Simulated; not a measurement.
# Bi2Pd: one candidate structure, part 3 of 4

Aim: relax Bi2Pd from this start, structure reported for this formula (C2/m, No. 12), and see where it ends.

DFT PBE, scalar-relativistic, plane waves, PAW. The steps go on from the part before.

## Step 4: Relaxing cell and atoms

File input.yaml:

```yaml
crystal:
  lattice:
    - [6.4317114699, -2.1616364391, 0.0]
    - [6.4317114699, 2.1616364391, 0.0]
    - [-1.379483492, 0.0, 5.6268225185]
  atoms:
    - { symbol: Bi, position: [0.1603278952, 0.1603278952, 0.3172493519] }
    - { symbol: Bi, position: [0.8396721048, 0.8396721048, 0.6827506481] }
    - { symbol: Bi, position: [0.570203001, 0.570203001, 0.7924954754] }
    - { symbol: Bi, position: [0.429796999, 0.429796999, 0.2075045246] }
    - { symbol: Pd, position: [0.2219436582, 0.2219436582, 0.8292043522] }
    - { symbol: Pd, position: [0.7780563418, 0.7780563418, 0.1707956478] }
basis:
  ecutwfc: 420
kpoints:
  mp_grid: { grid: [10, 10, 8] }
hamiltonian:
  xc: pbe
scf:
  occupations: { method: gaussian, width: 0.1 }
output:
  forces: true
  stress: true
  eigenvalues: true
relax:
  adjacent_minimum: "off"
  f_tol: 0.01
  max_steps: 80
  cell: { stress_tol: 0.05 }
```

Started as:

```bash
> dft run input.yaml --threads 1 --pin off --max-ram 2560MiB --backend cpu --events-out ev --progress --plain --runs-dir out
```

The program printed:

```text
Warning: RAYON_NUM_THREADS=1 ignored (pool sized by the plan → 1); use --threads N
Engine: dft, aarch64-unknown-linux-gnu
Pseudopotentials: kind: paw
Pseudopotential: Bi, paw, valence charge 15, recommended cutoff 420 eV (normal), Bi.paw
Pseudopotential: Pd, paw, valence charge 18, recommended cutoff 420 eV (normal), Pd.paw
Functional definition: PBE
  parameter kappa = 0.804
  parameter beta = 0.06672455060314922
  exchange = pbe_x(kappa = kappa, mu = beta*pi^2/3)
  correlation = pbe_c(beta = beta)
Crystal: 6 atoms, lattice volume = 156.460 Å³
Basis set: ecut = 420 eV, 3063 PW (Γ), exchange–correlation on 96×96×80 points (8 copies of the dense FFT grid, shifted against one another)
Bands: 58, of which v1, the nominal top of the filled ones, is band 48 counted from 1 (47 counted from 0)
Symmetry: 4 space group operations
Space group: C2/m (ITA 12), of the structure as read, at distance tolerance 5.4e-5 Å
k-points: 227 of 800
Non-local potential: Bi, projectors of the file, l = 0: 2, l = 1: 2, l = 2: 2, l = 3: 2
Non-local potential: Pd, projectors of the file, l = 0: 2, l = 1: 2, l = 2: 2, l = 3: 1
PAW form: soft (Blöchl's): semilocal exchange-correlation on the pseudo side does not see the compensation charge
PAW one-centre angular grid: Bi, 590 points (default); XC on 64 Gauss nodes
PAW one-centre angular grid: Pd, 590 points (default); XC on 64 Gauss nodes
Initial density: superposition of atomic densities (neutral atoms: chi_scale 0, normalization atom), corrected by the library's trained network
Initial wavefunctions: pseudopotential atomic-orbital guess
Functional: x = pbe(κ = 0.804, μ = 0.2195149727645171), c = pbe(β = 0.06672455060314922)
SCF iter   1: F=—  HF=-63533.328295 eV  |F-HF|=—  |Δ(HF+E_count)|=         —  Δρ=2.03e-3  dr2=8.60e-3  ethr=1.77e-3  ⟨swp⟩=7.6  Hψ=51692  notcnv=0  defer=96
preconditioner: auto → Kerker (q_TF=auto, 2.515 Å⁻¹)  [metal: Δε(μ)=0.003 eV  Ē_g=17.009 eV  σ=0.100 eV  W_gap=0.02  n_scr=36 (ndim 8)  ℏωp=26.6 eV  f_vac=0.003  D(μ)=2.38/eV (n_scr^D=10)]
SCF iter   2: F=—  HF=-63533.330636 eV  |F-HF|=—  |Δ(HF+E_count)|=   2.34e-3  Δρ=1.17e-3  dr2=2.86e-3  ethr=8.96e-6  ⟨swp⟩=2.2  Hψ=20604  notcnv=0  defer=110
SCF iter   3: F=—  HF=-63533.331056 eV  |F-HF|=—  |Δ(HF+E_count)|=   4.20e-4  Δρ=2.23e-4  dr2=2.56e-4  ethr=2.98e-6  ⟨swp⟩=2.3  Hψ=15363  notcnv=0  defer=110
SCF iter   4: F=—  HF=-63533.331036 eV  |F-HF|=—  |Δ(HF+E_count)|=   1.91e-5  Δρ=8.67e-5  dr2=4.56e-5  ethr=2.66e-7  ⟨swp⟩=2.1  Hψ=14606  notcnv=0  defer=110
SCF iter   5: F=—  HF=-63533.330956 eV  |F-HF|=—  |Δ(HF+E_count)|=   8.01e-5  Δρ=3.65e-5  dr2=5.94e-6  ethr=4.75e-8  ⟨swp⟩=2.0  Hψ=14883  notcnv=0  defer=110
SCF iter   6: F=—  HF=-63533.330956 eV  |F-HF|=—  |Δ(HF+E_count)|=   5.57e-7  Δρ=1.41e-5  dr2=9.47e-7  ethr=6.19e-9  ⟨swp⟩=2.0  Hψ=16547  notcnv=0  defer=110
SCF iter   7: F=-63533.330956 eV  HF=-63533.330956 eV  |F-HF|=3.02e-8  |Δ(HF+E_count)|=   8.00e-8  Δρ=5.14e-6  dr2=6.90e-8  ethr=1.04e-10  ⟨swp⟩=9.6  Hψ=65311  notcnv=0
SCF 1 converged in 7 iterations: F = -63533.330956 eV  dr2 = 6.90e-8
relax step   1: F+E_penalty+E_count = -63533.33095562 eV  Δ(F+E_penalty+E_count) = +0.000e0 eV  max|allowed force component| = 1.236e-1 eV/Å  Δτ_max = 0.0000 Å  P = +0.031 GPa  Ω = 156.460 Å³  (7 SCF iters, dr2 threshold 1.00e-7 eV, accepted)
Crystal: 6 atoms, lattice volume = 157.027 Å³
Basis set: ecut = 420 eV, 3083 PW (Γ), exchange–correlation on 96×96×80 points (8 copies of the dense FFT grid, shifted against one another)
Initial density: handed on by an earlier stage of this run
Initial wavefunctions: those handed on with the density
iter 1 solved again at ethr=4.77e-6 eV; its pass at ethr=3.10e-3 eV (dr2=4.58e-3 eV) is discarded
SCF iter   1: F=—  HF=-63533.342328 eV  |F-HF|=—  |Δ(HF+E_count)|=         —  Δρ=1.91e-3  dr2=4.99e-3  ethr=4.77e-6  ⟨swp⟩=2.0  Hψ=71146  notcnv=0
preconditioner: auto → Kerker (q_TF=auto, 2.513 Å⁻¹)  [metal: Δε(μ)=0.011 eV  Ē_g=17.006 eV  σ=0.100 eV  W_gap=0.06  n_scr=38 (ndim 8)  ℏωp=26.5 eV  f_vac=0.002  D(μ)=2.35/eV (n_scr^D=10)]
SCF iter   2: F=—  HF=-63533.341553 eV  |F-HF|=—  |Δ(HF+E_count)|=   7.75e-4  Δρ=1.12e-3  dr2=1.89e-3  ethr=4.77e-6  ⟨swp⟩=1.1  Hψ=13195  notcnv=0
SCF iter   3: F=—  HF=-63533.341254 eV  |F-HF|=—  |Δ(HF+E_count)|=   2.99e-4  Δρ=1.78e-4  dr2=1.45e-4  ethr=1.96e-6  ⟨swp⟩=2.0  Hψ=16767  notcnv=0
SCF iter   4: F=—  HF=-63533.341197 eV  |F-HF|=—  |Δ(HF+E_count)|=   5.68e-5  Δρ=7.34e-5  dr2=2.37e-5  ethr=1.52e-7  ⟨swp⟩=2.0  Hψ=15933  notcnv=0
SCF iter   5: F=—  HF=-63533.341193 eV  |F-HF|=—  |Δ(HF+E_count)|=   3.47e-6  Δρ=2.88e-5  dr2=4.36e-6  ethr=2.47e-8  ⟨swp⟩=2.0  Hψ=16458  notcnv=0
SCF iter   6: F=-63533.341193 eV  HF=-63533.341193 eV  |F-HF|=1.77e-7  |Δ(HF+E_count)|=   4.67e-7  Δρ=1.39e-5  dr2=4.80e-7  ethr=6.25e-10  ⟨swp⟩=5.2  Hψ=56341  notcnv=0
SCF 2 converged in 6 iterations: F = -63533.341193 eV  dr2 = 4.80e-7
relax step   2: F+E_penalty+E_count = -63533.34119261 eV  Δ(F+E_penalty+E_count) = -1.024e-2 eV  max|allowed force component| = 3.978e-2 eV/Å  Δτ_max = 0.0493 Å  P = -0.047 GPa  Ω = 157.027 Å³  energy of the carried Pulay correction = -1.471e-4 eV  (6 SCF iters, dr2 threshold 6.00e-7 eV, accepted)
Crystal: 6 atoms, lattice volume = 157.209 Å³
Basis set: ecut = 420 eV, 3089 PW (Γ), exchange–correlation on 96×96×80 points (8 copies of the dense FFT grid, shifted against one another)
iter 1 solved again at ethr=3.22e-7 eV; its pass at ethr=3.10e-3 eV (dr2=3.09e-4 eV) is discarded
SCF iter   1: F=—  HF=-63533.342387 eV  |F-HF|=—  |Δ(HF+E_count)|=         —  Δρ=4.24e-4  dr2=1.98e-4  ethr=3.22e-7  ⟨swp⟩=3.0  Hψ=62462  notcnv=0
preconditioner: auto → Kerker (q_TF=auto, 2.513 Å⁻¹)  [metal: Δε(μ)=0.005 eV  Ē_g=17.009 eV  σ=0.100 eV  W_gap=0.03  n_scr=38 (ndim 8)  ℏωp=26.5 eV  f_vac=0.003  D(μ)=2.33/eV (n_scr^D=10)]
SCF iter   2: F=—  HF=-63533.342366 eV  |F-HF|=—  |Δ(HF+E_count)|=   2.14e-5  Δρ=2.49e-4  dr2=8.24e-5  ethr=2.06e-7  ⟨swp⟩=1.0  Hψ=13166  notcnv=0
SCF iter   3: F=—  HF=-63533.342296 eV  |F-HF|=—  |Δ(HF+E_count)|=   6.92e-5  Δρ=3.55e-5  dr2=6.54e-6  ethr=8.59e-8  ⟨swp⟩=2.0  Hψ=16517  notcnv=0
SCF iter   4: F=—  HF=-63533.342295 eV  |F-HF|=—  |Δ(HF+E_count)|=   9.45e-7  Δρ=1.09e-5  dr2=6.20e-7  ethr=6.82e-9  ⟨swp⟩=2.2  Hψ=15536  notcnv=0
iter 5 did not close the SCF: its close was put off for the readings that it lacked (scf_convergence_deferred on its scf_iter line)
SCF iter   5: F=-63533.342295 eV  HF=-63533.342295 eV  |F-HF|=3.40e-8  |Δ(HF+E_count)|=   8.54e-8  Δρ=4.00e-6  dr2=7.02e-8  ethr=6.46e-10  ⟨swp⟩=2.2  Hψ=15233  notcnv=0
SCF iter   6: F=-63533.342295 eV  HF=-63533.342295 eV  |F-HF|=1.72e-9  |Δ(HF+E_count)|=   6.56e-9  Δρ=1.69e-6  dr2=1.02e-8  ethr=7.31e-11  ⟨swp⟩=2.6  Hψ=43615  notcnv=0
SCF 3 converged in 6 iterations: F = -63533.342295 eV  dr2 = 1.02e-8
relax step   3: F+E_penalty+E_count = -63533.34229536 eV  Δ(F+E_penalty+E_count) = -1.103e-3 eV  max|allowed force component| = 1.910e-2 eV/Å  Δτ_max = 0.0105 Å  P = +0.052 GPa  Ω = 157.209 Å³  energy of the carried Pulay correction = -1.939e-4 eV  (6 SCF iters, dr2 threshold 1.52e-7 eV, accepted)
Crystal: 6 atoms, lattice volume = 157.369 Å³
Basis set: ecut = 420 eV, 3099 PW (Γ), exchange–correlation on 96×96×80 points (8 copies of the dense FFT grid, shifted against one another)
iter 1 solved again at ethr=5.30e-7 eV; its pass at ethr=3.10e-3 eV (dr2=5.09e-4 eV) is discarded
SCF iter   1: F=—  HF=-63533.342424 eV  |F-HF|=—  |Δ(HF+E_count)|=         —  Δρ=4.70e-4  dr2=2.85e-4  ethr=5.30e-7  ⟨swp⟩=3.2  Hψ=63499  notcnv=0
preconditioner: auto → Kerker (q_TF=auto, 2.513 Å⁻¹)  [metal: Δε(μ)=0.004 eV  Ē_g=17.001 eV  σ=0.100 eV  W_gap=0.02  n_scr=38 (ndim 8)  ℏωp=26.5 eV  f_vac=0.003  D(μ)=2.30/eV (n_scr^D=10)]
SCF iter   2: F=—  HF=-63533.342375 eV  |F-HF|=—  |Δ(HF+E_count)|=   4.91e-5  Δρ=2.61e-4  dr2=7.95e-5  ethr=2.97e-7  ⟨swp⟩=1.5  Hψ=13651  notcnv=0
SCF iter   3: F=—  HF=-63533.342383 eV  |F-HF|=—  |Δ(HF+E_count)|=   8.55e-6  Δρ=3.94e-5  dr2=2.45e-6  ethr=8.28e-8  ⟨swp⟩=2.0  Hψ=16756  notcnv=0
SCF iter   4: F=—  HF=-63533.342300 eV  |F-HF|=—  |Δ(HF+E_count)|=   8.37e-5  Δρ=1.40e-5  dr2=5.23e-7  ethr=2.56e-9  ⟨swp⟩=2.0  Hψ=19319  notcnv=0
SCF iter   5: F=—  HF=-63533.342300 eV  |F-HF|=—  |Δ(HF+E_count)|=   4.13e-9  Δρ=4.70e-6  dr2=7.96e-8  ethr=5.45e-10  ⟨swp⟩=2.0  Hψ=16424  notcnv=0
SCF iter   6: F=-63533.342300 eV  HF=-63533.342300 eV  |F-HF|=2.63e-9  |Δ(HF+E_count)|=   5.54e-9  Δρ=1.41e-6  dr2=5.25e-9  ethr=4.02e-11  ⟨swp⟩=5.8  Hψ=45094  notcnv=0
SCF 4 converged in 6 iterations: F = -63533.342300 eV  dr2 = 5.25e-9
relax step   4: F+E_penalty+E_count = -63533.34229963 eV  Δ(F+E_penalty+E_count) = -4.271e-6 eV  max|allowed force component| = 1.108e-2 eV/Å  Δτ_max = 0.0048 Å  P = -0.080 GPa  Ω = 157.369 Å³  energy of the carried Pulay correction = -2.353e-4 eV  (6 SCF iters, dr2 threshold 3.86e-8 eV, accepted)
Crystal: 6 atoms, lattice volume = 157.185 Å³
Basis set: ecut = 420 eV, 3091 PW (Γ), exchange–correlation on 96×96×80 points (8 copies of the dense FFT grid, shifted against one another)
iter 1 solved again at ethr=1.64e-7 eV; its pass at ethr=3.10e-3 eV (dr2=1.57e-4 eV) is discarded
SCF iter   1: F=—  HF=-63533.342635 eV  |F-HF|=—  |Δ(HF+E_count)|=         —  Δρ=2.44e-4  dr2=1.05e-4  ethr=1.64e-7  ⟨swp⟩=3.6  Hψ=66306  notcnv=0
preconditioner: auto → Kerker (q_TF=auto, 2.513 Å⁻¹)  [metal: Δε(μ)=0.002 eV  Ē_g=17.006 eV  σ=0.100 eV  W_gap=0.01  n_scr=38 (ndim 8)  ℏωp=26.5 eV  f_vac=0.003  D(μ)=2.31/eV (n_scr^D=10)]
SCF iter   2: F=—  HF=-63533.342625 eV  |F-HF|=—  |Δ(HF+E_count)|=   9.67e-6  Δρ=1.29e-4  dr2=2.78e-5  ethr=1.10e-7  ⟨swp⟩=1.0  Hψ=13174  notcnv=0
SCF iter   3: F=—  HF=-63533.342546 eV  |F-HF|=—  |Δ(HF+E_count)|=   7.98e-5  Δρ=2.20e-5  dr2=1.49e-6  ethr=2.89e-8  ⟨swp⟩=2.0  Hψ=16356  notcnv=0
SCF iter   4: F=—  HF=-63533.342546 eV  |F-HF|=—  |Δ(HF+E_count)|=   1.07e-7  Δρ=6.42e-6  dr2=1.46e-7  ethr=1.55e-9  ⟨swp⟩=1.7  Hψ=13859  notcnv=0
iter 5 did not close the SCF: its close was put off for the readings that it lacked (scf_convergence_deferred on its scf_iter line)
SCF iter   5: F=-63533.342545 eV  HF=-63533.342545 eV  |F-HF|=6.93e-9  |Δ(HF+E_count)|=   1.65e-8  Δρ=2.03e-6  dr2=1.17e-8  ethr=1.52e-10  ⟨swp⟩=2.0  Hψ=17027  notcnv=0
SCF iter   6: F=-63533.342545 eV  HF=-63533.342545 eV  |F-HF|=2.33e-10  |Δ(HF+E_count)|=   1.22e-9  Δρ=6.09e-7  dr2=6.16e-10  ethr=1.22e-11  ⟨swp⟩=2.9  Hψ=43005  notcnv=0
SCF 5 converged in 6 iterations: F = -63533.342545 eV  dr2 = 6.16e-10
relax step   5: F+E_penalty+E_count = -63533.34254549 eV  Δ(F+E_penalty+E_count) = -2.459e-4 eV  max|allowed force component| = 1.761e-3 eV/Å  Δτ_max = 0.0021 Å  P = +0.015 GPa  Ω = 157.185 Å³  energy of the carried Pulay correction = -1.879e-4 eV  (6 SCF iters, dr2 threshold 5.46e-8 eV, accepted)
Initial wavefunctions: pseudopotential atomic-orbital guess (no wavefunctions were taken with the density)
iter 1 solved again at ethr=1.25e-7 eV; its pass at ethr=3.10e-3 eV (dr2=1.20e-4 eV) is discarded
SCF iter   1: F=—  HF=-63533.342602 eV  |F-HF|=—  |Δ(HF+E_count)|=         —  Δρ=1.21e-4  dr2=5.90e-7  ethr=1.25e-7  ⟨swp⟩=4.2  Hψ=93567  notcnv=0
SCF iter   2: F=—  HF=-63533.342668 eV  |F-HF|=—  |Δ(HF+E_count)|=   6.64e-5  Δρ=6.15e-5  dr2=1.50e-7  ethr=6.15e-10  ⟨swp⟩=1.6  Hψ=15628  notcnv=0
SCF iter   3: F=—  HF=-63533.342720 eV  |F-HF|=—  |Δ(HF+E_count)|=   5.18e-5  Δρ=8.33e-7  dr2=2.79e-10  ethr=1.57e-10  ⟨swp⟩=2.4  Hψ=17677  notcnv=0
iter 4 did not close the SCF: its close was put off for the readings that it lacked (scf_convergence_deferred on its scf_iter line)
SCF iter   4: F=-63533.342720 eV  HF=-63533.342720 eV  |F-HF|=1.46e-11  |Δ(HF+E_count)|=   3.16e-9  Δρ=1.60e-7  dr2=3.23e-11  ethr=1.00e-12  ⟨swp⟩=2.8  Hψ=25147  notcnv=0
iter 5 did not close the SCF: its close was put off for the readings that it lacked (scf_convergence_deferred on its scf_iter line)
SCF iter   5: F=-63533.342720 eV  HF=-63533.342720 eV  |F-HF|=1.46e-11  |Δ(HF+E_count)|=  1.46e-11  Δρ=5.48e-8  dr2=7.97e-12  ethr=1.00e-12  ⟨swp⟩=1.0  Hψ=13166  notcnv=0
iter 6 did not close the SCF: its close was put off for the readings that it lacked (scf_convergence_deferred on its scf_iter line)
SCF iter   6: F=-63533.342720 eV  HF=-63533.342720 eV  |F-HF|=7.28e-12  |Δ(HF+E_count)|=    0.00e0  Δρ=2.06e-8  dr2=1.53e-12  ethr=1.00e-12  ⟨swp⟩=1.0  Hψ=13166  notcnv=0
iter 7 did not close the SCF: its close was put off for the readings that it lacked (scf_convergence_deferred on its scf_iter line)
SCF iter   7: F=-63533.342720 eV  HF=-63533.342720 eV  |F-HF|=2.18e-11  |Δ(HF+E_count)|=  2.18e-11  Δρ=8.87e-9  dr2=1.91e-13  ethr=1.00e-12  ⟨swp⟩=1.0  Hψ=13166  notcnv=0
SCF iter   8: F=-63533.342720 eV  HF=-63533.342720 eV  |F-HF|=1.46e-11  |Δ(HF+E_count)|=  2.18e-11  Δρ=2.72e-9  dr2=2.81e-14  ethr=1.00e-12  ⟨swp⟩=1.8  Hψ=29785  notcnv=0
SCF 6 converged in 8 iterations: F = -63533.342720 eV  dr2 = 2.81e-14
relax step   6: F+E_penalty+E_count = -63533.34271976 eV  Δ(F+E_penalty+E_count) = -1.743e-4 eV  max|allowed force component| = 1.671e-3 eV/Å  Δτ_max = 0.0000 Å  P = +0.015 GPa  Ω = 157.185 Å³  stress off target by 2.95e-2 GPa  SCF on the basis re-selected at this cell (its energy is not comparable with the rows above)  (8 SCF iters)
basis re-selected at this cell: Δ(F+E_penalty+E_count) = -1.743e-4 eV, ΔP = -0.001 GPa vs the last step (what re-selecting the basis moved, of the pressure what is left beyond the Pulay correction that the steps carried, after the strain that the cell walked since its last selection, with what the two solves' SCF thresholds leave and, on support functions, any second-order correction that the steps lacked; it is no measure of the basis error at this ecutwfc). This SCF's stress stands 2.95e-2 GPa from its target on what of the cell is left free (relax.cell.stress_tol is 5.00e-2 GPa) and its largest allowed force component is 1.67e-3 eV/Å (relax.f_tol is 1.00e-2 eV/Å): within both
SCF converged after 8 iterations
Free energy (F): -63533.342720 eV
Harris-Foulkes:  -63533.342720 eV  (|F-HF|=1.46e-11)
Internal energy: -63533.331163 eV  (E = F + TS)
E sigma→0 (E₀):  -63533.336941 eV
Entropy (-TS):   -0.011557 eV (-1.926 meV/atom)
Fermi energy:    12.929808 eV
--- Per-component energies (eV) ---
  E_band       = -791.593215
  E_kinetic    = 2238.188244
  E_local      = -11638.241297  (includes V_loc(G=0)·N_el)
  E_nonlocal   = 2675.632797
  E_hartree    = 4370.377681
  E_xc         = -942.949264
  E_vxc        = -1000.929605  (∫ρ·V_xc dr)
  E_paw        = -50155.495357  (= ΣΔE_a)
  E_vpaw       = -1806.997371  (= ΣTr[D̂ρ^β])
  E_aug_tail   = -0.001349  (compensation charges beyond the density's cutoff)
  E_ewald      = -10080.842618
  E_smearing   = -0.011557  (= −TS)
  E_closure    = 0.000000  (closes the sum)
  Σ components = -63533.342720   (vs F -63533.342720, Δ=0.00e0)
--- Forces (eV/Å), atoms counted from 1 ---
  atom   1  Bi    -0.00144145     0.00000000     0.00110278
  atom   2  Bi     0.00144145    -0.00000000    -0.00110278
  atom   3  Bi    -0.00167137    -0.00000000     0.00017003
  atom   4  Bi     0.00167137     0.00000000    -0.00017003
  atom   5  Pd     0.00106233     0.00000000    -0.00131866
  atom   6  Pd    -0.00106233    -0.00000000     0.00131866
  max |Σ_I F_I| component: 2.17e-19 eV/Å
--- Stress (GPa, compression-positive) ---
        0.020241      -0.000000       0.010187
       -0.000000       0.005148       0.000000
        0.010187       0.000000       0.018206
  P = ⅓ Tr σ = 0.0145 GPa (0.145 kbar)
--- Band table (eV; the first three rows and the last of 227) ---
  k-point 0: bands = ["-71.5830", "-71.5736", "-37.3888", "-37.3527", "-37.3205", "-37.3156", "-37.2969", "-37.2968", "-10.0199", "-9.9940", "-9.9808", "-9.9794", "-9.9794", "-9.9678", "-9.9589", "-9.9582", "-9.9396", "-9.9354", "-9.9254", "-9.8904", "-9.8822", "-9.8533", "-9.8427", "-9.8418", "-9.8359", "-9.8287", "-9.8212", "-9.8164", "0.0591", "2.4810", "2.7485", "2.7550", "7.9905", "8.4953", "8.5789", "8.7656", "9.0890", "9.1382", "9.8684", "10.3135", "10.4550", "10.5611", "10.7556", "10.7805", "11.1514", "11.6440", "12.7787", "13.0963", "13.2126", "15.2354", "15.3202", "15.5669", "16.0321", "16.2875", "16.7641", "17.1924", "17.6723", "19.2295"]
  k-point 1: bands = ["-71.5830", "-71.5736", "-37.3888", "-37.3527", "-37.3205", "-37.3156", "-37.2969", "-37.2968", "-10.0198", "-9.9947", "-9.9824", "-9.9788", "-9.9786", "-9.9648", "-9.9585", "-9.9580", "-9.9389", "-9.9376", "-9.9255", "-9.8922", "-9.8805", "-9.8553", "-9.8474", "-9.8370", "-9.8362", "-9.8261", "-9.8226", "-9.8160", "0.1268", "2.3379", "2.6628", "2.8757", "7.8114", "8.2290", "8.7585", "9.0407", "9.1721", "9.1909", "9.8407", "10.3275", "10.4484", "10.6144", "10.6500", "10.7153", "11.0782", "11.8303", "12.6666", "13.2774", "13.4834", "15.0034", "15.1391", "15.5003", "15.6553", "16.1685", "16.7652", "17.5810", "17.8565", "19.1932"]
  k-point 2: bands = ["-71.5830", "-71.5736", "-37.3887", "-37.3527", "-37.3205", "-37.3157", "-37.2969", "-37.2968", "-10.0189", "-9.9959", "-9.9862", "-9.9772", "-9.9745", "-9.9615", "-9.9587", "-9.9552", "-9.9423", "-9.9380", "-9.9251", "-9.9016", "-9.8709", "-9.8615", "-9.8456", "-9.8382", "-9.8344", "-9.8260", "-9.8229", "-9.8149", "0.3266", "2.0007", "2.5425", "3.0465", "7.5682", "8.1018", "8.7542", "9.0644", "9.2298", "9.6126", "9.7963", "10.2988", "10.4674", "10.5422", "10.5522", "10.7730", "11.1707", "12.2307", "12.7507", "13.4700", "14.0744", "14.5340", "14.5537", "15.1459", "15.2069", "15.9905", "16.7120", "17.9681", "18.3737", "19.7037"]
  k-point 226: bands = ["-71.5830", "-71.5736", "-37.3887", "-37.3526", "-37.3205", "-37.3158", "-37.2970", "-37.2968", "-10.0229", "-9.9923", "-9.9888", "-9.9804", "-9.9784", "-9.9590", "-9.9543", "-9.9540", "-9.9520", "-9.9329", "-9.9289", "-9.9028", "-9.8522", "-9.8521", "-9.8502", "-9.8472", "-9.8364", "-9.8306", "-9.8245", "-9.8069", "1.1869", "1.7746", "1.9500", "2.3006", "8.2905", "8.5798", "8.9103", "9.2293", "9.3365", "9.7913", "9.9507", "10.0726", "10.1922", "10.3771", "10.8013", "10.9803", "11.5171", "11.7791", "12.0173", "13.1652", "13.4972", "14.7680", "15.2389", "15.3187", "15.9456", "16.1581", "17.6046", "17.7509", "18.3674", "18.5560"]
--- Relaxed structure (5 steps of the walk, 5 accepted, 1 SCFs on fresh bases) ---
  F+E_penalty+E_count = -63533.34271976 eV   max|allowed force component| = 1.671e-3 eV/Å   (the final SCF, on the basis selected at the relaxed cell)
  cell:  # Å, volume = 157.1851 Å³
    - [6.4724288151456735, -2.1749176233428695, 0.050474311220047634]
    - [6.4724288151456735, 2.1749176233428695, 0.05047431122004765]
    - [-1.3440588485842389, 1.204719081914492e-17, 5.572566794416038]
  atoms:
    - { symbol: Bi, position: [0.15831230073292687, 0.15831230073292687, 0.31374340645729665] }
    - { symbol: Bi, position: [0.8416876992670731, 0.8416876992670731, 0.6862565935427034] }
    - { symbol: Bi, position: [0.5742484258541255, 0.5742484258541255, 0.7938475074639967] }
    - { symbol: Bi, position: [0.42575157414587467, 0.42575157414587467, 0.20615249253600343] }
    - { symbol: Pd, position: [0.2236416958079558, 0.2236416958079558, 0.8310867201187151] }
    - { symbol: Pd, position: [0.7763583041920443, 0.7763583041920443, 0.16891327988128482] }
```

It took 11 min on 1 thread of Arm Neoverse V1, shared host; peak memory 1.4 GiB.

Relaxation path:

| step | energy from step 1 (eV/cell) | largest force component (eV/Å) | pressure (GPa) | volume (Å³) |
| --- | --- | --- | --- | --- |
| 1 | 0.0000 | 0.1236 | 0.03 | 156.46 |
| 2 | -0.0102 | 0.0398 | -0.05 | 157.03 |
| 3 | -0.0113 | 0.0191 | 0.05 | 157.21 |
| 4 | -0.0113 | 0.0111 | -0.08 | 157.37 |
| 5 | -0.0116 | 0.0018 | 0.02 | 157.19 |
| 6 | -0.0118 | 0.0017 | 0.01 | 157.19 |

Step 1 is the start. Step 6 repeats the geometry before it on a plane-wave basis chosen anew for that cell, so its energy need not be comparable with the rows above.

Lengths and angles in the start's conventional setting:

|  | before | after | change |
| --- | --- | --- | --- |
| a (Å) | 12.863 | 12.945 | +0.6 % |
| b (Å) | 4.323 | 4.350 | +0.6 % |
| c (Å) | 5.793 | 5.732 | -1.1 % |
| β (°) | 103.78 | 103.11 | -0.6 % |
| volume (Å³/atom) | 26.08 | 26.20 | +0.5 % |
| shortest distance (Å) | 2.881 | 2.886 | +0.2 % |
| space group (0.01 Å) | C2/m | C2/m | same |

The run keeps the 4 symmetry operations of the start, so it could not have lowered the symmetry.

(Part 3 of 4 ends here.)
